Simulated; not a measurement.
# In²⁺ in [Kr] 4d10 5s1: an all-electron calculation

What are the levels of the indium ion In2+, how large are its shells, and how does its energy divide?

Program: a radial shooting solver on a logarithmic mesh, Libxc functionals. Level of theory: scalar-relativistic Kohn-Sham, Wu-Cohen GGA, spin-polarised, spherical densities, finite nucleus; open shells are filled with parallel spins first. These are calculated values, not measurements, unless marked.

**Measured values to compare with.**

From NIST: ionisation energy of In²⁺ 28.0441 eV.

How close the calculation comes is told below.

### Step 1. The system

- element: indium (Z = 49)
- charge: +2
- electrons: 47
- configuration: [Kr] 4d10 5s1
- nuclear rms radius: 4.6156 fm

The outer shells:

In²⁺
```
[Kr] core
4d [↑↓][↑↓][↑↓][↑↓][↑↓]
5s [↑ ]
```

In the logs a row gives level, spin channel, occupation and eigenvalue; Etot, Ekin, Encl (electron-nucleus), Eh (Hartree) and Exc are energies, all in hartree; err is the last residual, it the number of iterations.

### Step 2. Self-consistent calculation

Settings of this run:

```text
Z 49
configuration [Kr] 4d10 5s1 5p0 6s0 4f0 5d0
relativity scalar-relativistic
functional wc,pbe
spin polarised
nucleus finite rms 4.6156 fm
c 137.035999084
```

Started as:

```console
$ python run_ks.py task.json out
```

This one command runs every case of the session in turn.

Output:

```text
1s      1   1.0000       -1020.42577689
2s      1   1.0000        -153.35129096
2p      1   3.0000        -137.74412056
3s      1   1.0000         -29.63112953
3p      1   3.0000         -24.51825283
3d      1   5.0000         -16.56795860
4s      1   1.0000          -5.05930253
4p      1   3.0000          -3.53495456
4d      1   5.0000          -1.34756516
5s      1   1.0000          -0.89186718
5p      1   0.0000          -0.61285977
6s      1   0.0000          -0.31767421
4f      1   0.0000          -0.15757723
5d      1   0.0000          -0.29904950
1s      2   1.0000       -1020.42436589
2s      2   1.0000        -153.35093735
2p      2   3.0000        -137.74363188
3s      2   1.0000         -29.62998101
3p      2   3.0000         -24.51710535
3d      2   5.0000         -16.56704516
4s      2   1.0000          -5.05727973
4p      2   3.0000          -3.53188539
4d      2   5.0000          -1.33685534
5s      2   0.0000          -0.84426068
5p      2   0.0000          -0.56569249
6s      2   0.0000          -0.28602969
4f      2   0.0000          -0.13637731
5d      2   0.0000          -0.26233278
Etot -5879.866758218803
Ekin 6128.243622845835
Encl -14186.970667928352
Eh 2337.1855612865247
Exc -158.32527442281042
err 7.33064506728891e-09
it 15
```

Residual by iteration: 7.8e+00, 3.7e+00, 4.8e-01, 4.2e-01, 1.5e-02, 6.0e-03, 1.0e-03, 2.7e-04, 8.1e-05, 2.8e-05, 9.9e-06, 5.9e-07, 2.1e-08, 7.3e-09, 7.3e-09.

### Step 3. Radial structure

From the orbitals of this run (lengths in bohr):

```csv
level,occupation,energy (eV),<r>,outermost maximum (interpolated),90 % within,nodes
1s up,1,-27767,0.02972,0.0192,0.0534,0
1s down,1,-27767,0.02972,0.0192,0.0534,0
2s up,1,-4172.9,0.1285,0.109,0.199,1
2s down,1,-4172.9,0.1285,0.109,0.199,1
2p up,3,-3748.2,0.1122,0.0869,0.183,0
2p down,3,-3748.2,0.1122,0.0869,0.183,0
3s up,1,-806.30,0.3488,0.316,0.513,2
3s down,1,-806.27,0.3488,0.316,0.513,2
3p up,3,-667.18,0.3473,0.309,0.522,1
3p down,3,-667.14,0.3473,0.309,0.522,1
3d up,5,-450.84,0.3244,0.258,0.512,0
3d down,5,-450.81,0.3244,0.258,0.512,0
4s up,1,-137.67,0.8480,0.769,1.23,3
4s down,1,-137.62,0.8476,0.770,1.23,3
4p up,3,-96.191,0.9219,0.816,1.36,2
4p down,3,-96.107,0.9207,0.816,1.36,2
4d up,5,-36.669,1.171,0.931,1.84,1
4d down,5,-36.378,1.160,0.930,1.81,1
5s up,1,-24.269,2.323,2.04,3.37,4
5s down,0,-22.974,2.323,2.02,3.39,4
5p up,0,-16.677,2.806,2.43,4.12,3
5p down,0,-15.393,2.829,2.44,4.16,3
```

Radial density 4πr²ρ:

```csv
r (bohr),4πr²ρ (e/bohr)
0.00118,1.958
0.00183,4.121
0.00281,8.381
0.00433,16.18
0.00667,28.82
0.0104,45.77
0.0160,60.03
0.0246,61.99
0.0379,54.74
0.0583,63.07
0.0898,80.34
0.138,63.24
0.213,58.90
0.328,58.87
0.506,22.49
0.779,21.92
1.21,12.99
1.86,3.126
2.87,0.5125
4.42,0.03191
```

Electron localisation function: r (bohr), ELF and a bar.

```
  0.00103  1.00 ##############################
  0.00158  1.00 ##############################
  0.00243  1.00 ##############################
  0.00375  1.00 ##############################
  0.00578  1.00 ##############################
  0.00890  1.00 ##############################
   0.0138  0.99 ##############################
   0.0213  0.91 ###########################
   0.0328  0.51 ###############
   0.0505  0.34 ##########
   0.0778  0.70 #####################
    0.120  0.64 ###################
    0.185  0.32 ##########
    0.284  0.74 ######################
    0.438  0.46 ##############
    0.674  0.44 #############
     1.05  0.74 ######################
     1.61  0.36 ###########
     2.48  0.23 #######
     3.83  0.30 #########
```

Slater integrals of the outer shells (eV):

```csv
integral,shells,value
F0,"5s, 5s",10.550
F0,"5s, 4d",12.810
G2,"5s, 4d",1.977
F0,"5s, 4p",13.207
G1,"5s, 4p",0.875
F0,"5s, 4s",13.317
G0,"5s, 4s",0.583
F0,"5s, 5p",9.490
G1,"5s, 5p",6.226
F0,"4d, 4d",21.087
```

X-ray form factor f at sin θ/λ (1/Å): 0.05: 46.42, 0.15: 42.45, 0.25: 36.89, 0.4: 29.26, 0.6: 22.55, 1: 16.02, 1.5: 10.50.

### Step 4. What came out

```
                        quantity                   value
                    total energy     -5879.86676 hartree
exchange-correlation share of it                  2.69 %
                            −T/E                  1.0422
          highest occupied level       5s up, -24.269 eV
    most extended occupied level  5s up, <r> = 2.32 bohr
 radius at density 0.001 e/bohr³               3.55 bohr
    maxima of the radial density                       4
         ionisation energy, NIST        28.044 (exp.) eV
```

The radial density shows 4 maxima for 5 occupied principal shells; where shells overlap, one shows as a shoulder or not at all. −T/E is 1.042: with relativity the kinetic term as defined here no longer equals −E. Minus the highest eigenvalue, 24.269 eV, is 87 % of the tabulated ionisation energy (28.044 eV); the potential of a semilocal functional falls off too fast, so its top eigenvalue is too shallow. 

The run behind this needed 0.3 s (wall time) on one thread (processor not recorded).
